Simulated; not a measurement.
# Br2ClHSi: a spread of methods and bases

How do the results and run time of Br2ClHSi respond when the settings are drawn wide?

Method: the settings change from run to run; program: unnamed code, Gaussian basis.

## 1. The relaxed structure

The geometry comes from an earlier relaxation with PBE0-D4 in a triple-zeta def2 set; it is a stationary point.

SMILES `Cl[SiH](Br)Br`, 5 atoms, charge 0, spin multiplicity 1.

Atoms are counted from 1 here; the program's logs count them from 0.

Bond lengths: Cl1–Si2 2.032 Å, Si2–Br3 2.197 Å, Si2–Br4 2.197 Å, Si2–H5 1.471 Å. Angles: Cl1–Si2–Br3 109.7°, Cl1–Si2–Br4 109.7°, Cl1–Si2–H5 109.1°, Br3–Si2–Br4 110.0°, Br3–Si2–H5 109.2°, Br4–Si2–H5 109.2°.

## 2. wB97X-V/6-31G

Set apart from the defaults: atoms shaken by 0.15 Å, density fitting with cc-pVTZ-jkfit.

Contents of in.yaml:

```yaml
crystal:
  periodic: [false, false, false]
  atoms:
    - {symbol: Cl, position_ang: [0.488628, 0.613622, 2.162672]}
    - {symbol: Si, position_ang: [0.160400, 0.147159, -0.041420]}
    - {symbol: Br, position_ang: [1.470716, 0.496863, -1.246718]}
    - {symbol: Br, position_ang: [-2.105658, 0.794700, -0.358374]}
    - {symbol: H, position_ang: [-0.076405, -1.568555, 0.016439]}
basis:
  gaussian: {orbitals: 6-31G, fitting: {mean_field: cc-pVTZ-jkfit}}
hamiltonian: {xc: {name: wB97X-V}}
```

On the command line:

```
$ dft run in.yaml --threads 4 --pin off --events-out ev --progress --plain --max-ram 10444MiB
```

The program printed:

```text
Functional definition: wB97X-V
  name "wB97X-V"
  cite "Mardirossian & Head-Gordon, Phys. Chem. Chem. Phys. 16, 9904 (2014) doi:10.1039/C3CP54374A"
  cite "Becke, J. Chem. Phys. 107, 8554 (1997) doi:10.1063/1.475007"
  cite "Vydrov & Van Voorhis, J. Chem. Phys. 133, 244103 (2010) doi:10.1063/1.3521275"
  parameter omega = 0.3/bohr
  parameter cx = 0.167
  parameter cx1 = 0.603
  parameter cx2 = 1.194
  parameter css0 = 0.556
  parameter css1 = -0.257
  parameter cos0 = 1.219
  parameter cos1 = -1.850
  parameter b = 6.0
  parameter c = 0.01
  exchange = spin_sum(e_x_unif_sr(omega)*poly(b97_u_x, 1 - cx, cx1, cx2)) + cx*exact_x_sr(omega) + exact_x_lr(omega)
  correlation = spin_sum(e_c_pw_same_spin*poly(b97_u_same, css0, css1))
      + integral(e_c_pw_opposite_spin*poly(b97_u_opposite, cos0, cos1)) + vv10(b, c)
686 factors; integrals over basis functions are off by at most 2.9e-2 eV
686 factors; integrals over basis functions are off by at most 3.9e-7 eV
mean field evaluation 1: about -160467.5698 eV, gradient 2.3e1 eV
mean field evaluation 2: about -160468.9676 eV, gradient 1.6e1 eV
mean field evaluation 4: about -160469.8021 eV, gradient 5.6e-1 eV
mean field evaluation 8: about -160469.8072 eV, gradient 1.4e-2 eV
mean field evaluation 16: about -160469.8072 eV, gradient 6.7e-6 eV
mean field -160469.80716862 eV, -5897.1566431049 hartree, gradient 6.7e-6 eV, S^2 0.000000; 0 other end points of the search recorded, 0 dependent functions left out
reference -160469.80716699 eV, -5897.1566430450 hartree; 51, 51 occupied and 35, 35 virtual orbitals, 686 factors
Total energy: -160469.80716699 eV, -5897.1566430450 hartree
```

Wall time 2.8 s (4 threads of Arm Neoverse V1, shared host); peak memory 0.39 GiB.

## 3. wB97X/STO-3G

This run has charge +1, multiplicity 2, restricted open-shell orbitals, atoms shaken by 0.15 Å, high accuracy.

Contents of in.yaml:

```yaml
crystal:
  periodic: [false, false, false]
  atoms:
    - {symbol: Cl, position_ang: [0.440623, 0.472773, 1.727103]}
    - {symbol: Si, position_ang: [-0.013958, -0.135413, -0.083836]}
    - {symbol: Br, position_ang: [1.739961, 0.567275, -1.474855]}
    - {symbol: Br, position_ang: [-1.710269, 0.513062, -0.657561]}
    - {symbol: H, position_ang: [-0.080405, -1.729768, 0.329786]}
basis:
  gaussian: {orbitals: STO-3G}
total_charge: 1
magnetization: {spin_polarized: false, initial_magnetization: 1}
hamiltonian: {xc: {name: wB97X}}
accuracy: high
```

Launched as before.

The program printed:

```text
Functional definition: wB97X
  name "wB97X"
  cite "Chai & Head-Gordon, J. Chem. Phys. 128, 084106 (2008) doi:10.1063/1.2834918"
  cite "Becke, J. Chem. Phys. 107, 8554 (1997) doi:10.1063/1.475007"
  parameter omega = 0.3/bohr
  parameter cx = 0.157706
  parameter cx1 = 0.726479
  parameter cx2 = 1.04760
  parameter cx3 = -5.70635
  parameter cx4 = 13.2794
  parameter css1 = -4.33879
  parameter css2 = 18.2308
  parameter css3 = -31.7430
  parameter css4 = 17.2901
  parameter cos1 = 2.37031
  parameter cos2 = -11.3995
  parameter cos3 = 6.58405
  parameter cos4 = -3.78132
  # The coefficients of nought are those of the uniform gas.
  exchange = spin_sum(e_x_unif_sr(omega)*poly(b97_u_x, 1 - cx, cx1, cx2, cx3, cx4)) + cx*exact_x_sr(omega)
      + exact_x_lr(omega)
  correlation = spin_sum(e_c_pw_same_spin*poly(b97_u_same, 1, css1, css2, css3, css4))
      + integral(e_c_pw_opposite_spin*poly(b97_u_opposite, 1, cos1, cos2, cos3, cos4))
870 factors; integrals over basis functions are off by at most 1.1e-8 eV
210 factors; integrals over basis functions are off by at most 8.2e-10 eV
mean field evaluation 1: about -158740.0196 eV, gradient 3.0e1 eV
mean field evaluation 2: about -158739.9874 eV, gradient 3.0e1 eV
mean field evaluation 4: about -158744.0849 eV, gradient 1.1e1 eV
mean field evaluation 8: about -158745.7598 eV, gradient 1.7e0 eV
mean field evaluation 16: about -158745.8017 eV, gradient 4.8e-2 eV
mean field evaluation 32: about -158745.8061 eV, gradient 1.0e-3 eV
mean field evaluation 64: about -158745.7279 eV, gradient 1.4e0 eV
mean field -158745.80609072 eV, -5833.8007720620 hartree, gradient 8.5e-8 eV, S^2 0.750000; 8 other end points of the search recorded, 0 dependent functions left out
reference -158745.80608917 eV, -5833.8007720050 hartree; 51, 50 occupied and 4, 5 virtual orbitals, 870 factors
Total energy: -158745.80608917 eV, -5833.8007720050 hartree
```

It took 53 s on 4 threads of Arm Neoverse V1, shared host; peak memory 0.78 GiB.

## 4. PBE/6-31G*

This run has unrestricted orbitals, density fitting with cc-pVTZ-jkfit, D4 dispersion.

Contents of in.yaml:

```yaml
crystal:
  periodic: [false, false, false]
  atoms:
    - {symbol: Cl, position_ang: [0.456293, 0.622006, 1.858318]}
    - {symbol: Si, position_ang: [0.013629, -0.140732, 0.027450]}
    - {symbol: Br, position_ang: [1.553992, 0.464696, -1.417522]}
    - {symbol: Br, position_ang: [-1.954545, 0.589226, -0.621135]}
    - {symbol: H, position_ang: [-0.019368, -1.608797, 0.111589]}
basis:
  gaussian: {orbitals: "6-31G*", fitting: {mean_field: cc-pVTZ-jkfit}}
magnetization: {spin_polarized: true, initial_magnetization: 0}
hamiltonian: {xc: {name: PBE}, dispersion: d4}
output: {forces: true}
```

Launched as before.

The program printed:

```text
Functional definition: PBE
  name "PBE"
  cite "Perdew, Burke & Ernzerhof, Phys. Rev. Lett. 77, 3865 (1996) doi:10.1103/PhysRevLett.77.3865"
  parent pbe
  parameter kappa = 0.804
  parameter beta = 0.06672455060314922
  exchange = pbe_x(kappa = kappa, mu = beta*pi^2/3)
  correlation = pbe_c(beta = beta)
686 factors; integrals over basis functions are off by at most 1.6e-1 eV
mean field evaluation 1: about -160465.0548 eV, gradient 1.0e1 eV
mean field evaluation 2: about -160465.2387 eV, gradient 7.9e0 eV
mean field evaluation 4: about -160465.5762 eV, gradient 5.6e-1 eV
mean field evaluation 8: about -160465.5759 eV, gradient 8.1e-3 eV
mean field -160465.57586815 eV, -5897.0011456807 hartree, gradient 4.9e-5 eV, S^2 0.000000; 0 other end points of the search recorded, 0 dependent functions left out
the calculation of the forces begins
reference -160465.57589979 eV, -5897.0011468432 hartree; 51, 51 occupied and 59, 59 virtual orbitals, 686 factors
Total energy: -160465.78541600 eV, -5897.0088464221 hartree
Atom 0 at     0.456293     0.622006     1.858318 Å, force     0.139094     0.195152     0.582358 eV/Å
Atom 1 at     0.013629    -0.140732     0.027450 Å, force    -0.037363    -0.118019    -0.146251 eV/Å
Atom 2 at     1.553992     0.464696    -1.417522 Å, force     0.354388     0.102634    -0.325222 eV/Å
Atom 3 at    -1.954545     0.589226    -0.621135 Å, force    -0.452143     0.131240    -0.142113 eV/Å
Atom 4 at    -0.019368    -1.608797     0.111589 Å, force    -0.003976    -0.311007     0.031229 eV/Å
Dipole moment:    -0.011611    -0.178591    -0.023201 e Å
```

Run time: 1.7 s. Hardware: 4 threads of Arm Neoverse V1, shared host; peak memory 0.39 GiB.

Largest force 0.630 eV/Å, dipole 0.87 D, ⟨S²⟩ 0.000.

## 5. BHLYP/aug-cc-pVDZ

Options: atoms shaken by 0.15 Å, D3(BJ) dispersion, high accuracy, the search for lower states set to full.

Contents of in.yaml:

```yaml
crystal:
  periodic: [false, false, false]
  atoms:
    - {symbol: Cl, position_ang: [0.535119, 0.676229, 1.996144]}
    - {symbol: Si, position_ang: [0.076397, 0.059596, -0.068609]}
    - {symbol: Br, position_ang: [1.319758, 0.509071, -1.260334]}
    - {symbol: Br, position_ang: [-1.833192, 0.459692, -0.803606]}
    - {symbol: H, position_ang: [0.202668, -1.581476, 0.149468]}
basis:
  gaussian: {orbitals: aug-cc-pVDZ}
hamiltonian: {xc: {name: BHLYP}, dispersion: d3bj}
accuracy: high
scf: {lower_state_search: full}
output: {forces: true}
```

Same command.

The program printed:

```text
Functional definition: BHLYP
  name "BHLYP"
  cite "Becke, J. Chem. Phys. 98, 1372 (1993) doi:10.1063/1.464304"
  cite "Becke, Phys. Rev. A 38, 3098 (1988) doi:10.1103/PhysRevA.38.3098"
  cite "Lee, Yang & Parr, Phys. Rev. B 37, 785 (1988) doi:10.1103/PhysRevB.37.785"
  parameter a = 0.5
  exchange = (1 - a)*b88_x + a*exact_x
  correlation = lyp_c
2639 factors; integrals over basis functions are off by at most 4.7e-9 eV
mean field evaluation 1: about -160506.8411 eV, gradient 1.3e1 eV
mean field evaluation 2: about -160507.0953 eV, gradient 1.3e1 eV
mean field evaluation 4: about -160507.6878 eV, gradient 1.7e0 eV
mean field evaluation 8: about -160507.6984 eV, gradient 1.5e-1 eV
mean field evaluation 16: about -160507.6985 eV, gradient 6.7e-5 eV
mean field -160507.69845904 eV, -5898.5491223441 hartree, gradient 8.6e-9 eV, S^2 0.000000; 0 other end points of the search recorded, 0 dependent functions left out
the calculation of the forces begins
reference -160507.69848567 eV, -5898.5491233229 hartree; 51, 51 occupied and 84, 84 virtual orbitals, 2639 factors
Total energy: -160508.06615723 eV, -5898.5626350034 hartree
Atom 0 at     0.535119     0.676229     1.996144 Å, force    -0.571744    -0.036545    -1.497216 eV/Å
Atom 1 at     0.076397     0.059596    -0.068609 Å, force    -9.103636    -8.146424    14.148353 eV/Å
Atom 2 at     1.319758     0.509071    -1.260334 Å, force    13.139965     5.149908   -12.037792 eV/Å
Atom 3 at    -1.833192     0.459692    -0.803606 Å, force    -2.961822     0.774038    -0.471117 eV/Å
Atom 4 at     0.202668    -1.581476     0.149468 Å, force    -0.502762     2.259023    -0.142228 eV/Å
Dipole moment:     0.106288     0.015579    -0.500567 e Å
```

It took 14 s on 4 threads of Arm Neoverse V1, shared host; peak memory 0.79 GiB.

Largest force 18.693 eV/Å, dipole 2.46 D.

## 6. BLYP/ANO-RCC-VTZP

Contents of in.yaml:

```yaml
crystal:
  periodic: [false, false, false]
  atoms:
    - {symbol: Cl, position_ang: [0.456293, 0.622006, 1.858318]}
    - {symbol: Si, position_ang: [0.013629, -0.140732, 0.027450]}
    - {symbol: Br, position_ang: [1.553992, 0.464696, -1.417522]}
    - {symbol: Br, position_ang: [-1.954545, 0.589226, -0.621135]}
    - {symbol: H, position_ang: [-0.019368, -1.608797, 0.111589]}
basis:
  gaussian: {orbitals: ANO-RCC-VTZP}
hamiltonian: {xc: {name: BLYP}}
output: {forces: true}
```

Launched as before.

The program printed:

```text
Functional definition: BLYP
  name "BLYP"
  cite "Becke, Phys. Rev. A 38, 3098 (1988) doi:10.1103/PhysRevA.38.3098"
  cite "Lee, Yang & Parr, Phys. Rev. B 37, 785 (1988) doi:10.1103/PhysRevB.37.785"
  parameter beta = 0.0042
  parameter a = 0.04918
  parameter b = 0.132
  parameter c = 0.2533
  parameter d = 0.349
  exchange = b88_x(beta = beta)
  correlation = lyp_c(a = a, b = b, c = c, d = d)
1557 factors; their error is unknown
mean field evaluation 1: about -162321.3433 eV, gradient 2.0e1 eV
mean field evaluation 2: about -162321.0550 eV, gradient 2.2e1 eV
mean field evaluation 4: about -162322.3880 eV, gradient 2.0e0 eV
mean field evaluation 8: about -162322.3935 eV, gradient 1.8e-1 eV
mean field evaluation 16: about -162322.3213 eV, gradient 6.3e-5 eV
mean field -162322.32134465 eV, -5965.2352833946 hartree, gradient 6.3e-5 eV, S^2 0.000000; 0 other end points of the search recorded, 0 dependent functions left out
the calculation of the forces begins
reference -162322.32169455 eV, -5965.2352962533 hartree; 51, 51 occupied and 117, 117 virtual orbitals, 1557 factors
Total energy: -162322.32169455 eV, -5965.2352962533 hartree
Relativity: scalar
Atom 0 at     0.456293     0.622006     1.858318 Å, force     0.167005     0.246308     0.697316 eV/Å
Atom 1 at     0.013629    -0.140732     0.027450 Å, force    -0.038983    -0.472905    -0.097896 eV/Å
Atom 2 at     1.553992     0.464696    -1.417522 Å, force     0.464602     0.142892    -0.426023 eV/Å
Atom 3 at    -1.954545     0.589226    -0.621135 Å, force    -0.592059     0.180376    -0.186139 eV/Å
Atom 4 at    -0.019368    -1.608797     0.111589 Å, force    -0.000565    -0.096671     0.012743 eV/Å
Dipole moment:    -0.007983    -0.134575    -0.014102 e Å
```

Run time: 6 s. Hardware: 4 threads of Arm Neoverse V1, shared host; peak memory 0.39 GiB.

Largest force 0.758 eV/Å, dipole 0.65 D.

(Part 1 of 2 ends here.)
